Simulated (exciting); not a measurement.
This exciting sodium run on MoPt3 needs a look.

The input input.xml:

```xml
<input>
  <title>MoPt3</title>
  <structure speciespath="./" tshift="false">
    <crystal scale="1">
      <basevect>7.381706769523 -0.113336324324 -0.031450711892</basevect>
      <basevect>-0.113336324324 7.542564036703 -0.004433297488</basevect>
      <basevect>-0.031450711892 -0.004433297488 7.640487754755</basevect>
    </crystal>
    <species speciesfile="Pt.xml" rmt="2.3">
      <atom coord="0.000000000000 0.500000000000 0.500000000000"/>
      <atom coord="0.500000000000 0.000000000000 0.500000000000"/>
      <atom coord="0.500000000000 0.500000000000 0.000000000000"/>
    </species>
    <species speciesfile="Mo.xml" rmt="2.3">
      <atom coord="0.000000000000 0.000000000000 0.000000000000"/>
    </species>
  </structure>
  <groundstate do="fromscratch" ngridk="1 1 1" rgkmax="8" gmaxvr="14" lmaxapw="10" lmaxmat="10" lmaxvr="8" stype="Gaussian" swidth="0.00183747" nempty="56" ValenceRelativity="iora*" epsengy="1e-05" epspot="1e-05" maxscl="75" outputlevel="normal" vkloff="0.5 0.5 0.5">
    <libxc exchange="XC_LDA_X" correlation="XC_LDA_C_GL"/>
  </groundstate>
  <properties>
    <momentummatrix/>
    <dielmat intraband="false" scissor="0.036749" wmax="1" wgrid="200" swidth="0.004" tevout="true">
      <epscomp>1 1</epscomp>
      <epscomp>2 2</epscomp>
      <epscomp>3 3</epscomp>
    </dielmat>
  </properties>
</input>
```

Potentials or basis: all-electron LAPW+lo, shipped species files, valence relativity iora*.

The run is started by

```console
$ OMP_NUM_THREADS=1 exciting_smp
```

INFO.OUT:

```text
================================================================================
EXCITING SODIUM started
All units are atomic (Hartree, Bohr, etc.)
================================================================================

********************************************************************************
* Ground-state run starting from atomic densities                              *
********************************************************************************

++++++++++++++++++++++++++++++++++++++++++++++++++++++++++++++++++++++++++++++++
+ Starting initialization                                                      +
[... 399 lines left out ...]
 Charge distance                   (target) :  0.573502E-02  ( 0.100000E-04)

++++++++++++++++++++++++++++++++++++++++++++++++++++++++++++++++++++++++++++++++
[... 45 further cycles ...]
+ SCF iteration number :   56                                                  +
++++++++++++++++++++++++++++++++++++++++++++++++++++++++++++++++++++++++++++++++
 Total energy                               :    -59360.41376319
 _______________________________________________________________
 Fermi energy                               :         0.43643635
 Kinetic energy                             :     67469.25081283
 Coulomb energy                             :   -125663.12554330
 Exchange energy                            :     -1131.90740383
 Correlation energy                         :       -34.63162889
[... 260 lines left out ...]
++++++++++++++++++++++++++++++++++++++++++++++++++++++++++++++++++++++++++++++++
+ SCF iteration number :   65                                                  +
++++++++++++++++++++++++++++++++++++++++++++++++++++++++++++++++++++++++++++++++
```

What happened, and what is wrong with the input?

The calculation hadn't finished when its time ran out. The input holds a flaw that was put in on purpose: one k point (ngridk = 1 × 1 × 1).

Cost: the exciting run behind this (4 atoms in its input) was stopped at its time limit after 3.3 min of wall time on one thread of Intel Xeon Platinum 8488C (Sapphire Rapids). The host was shared, so the time is rough.
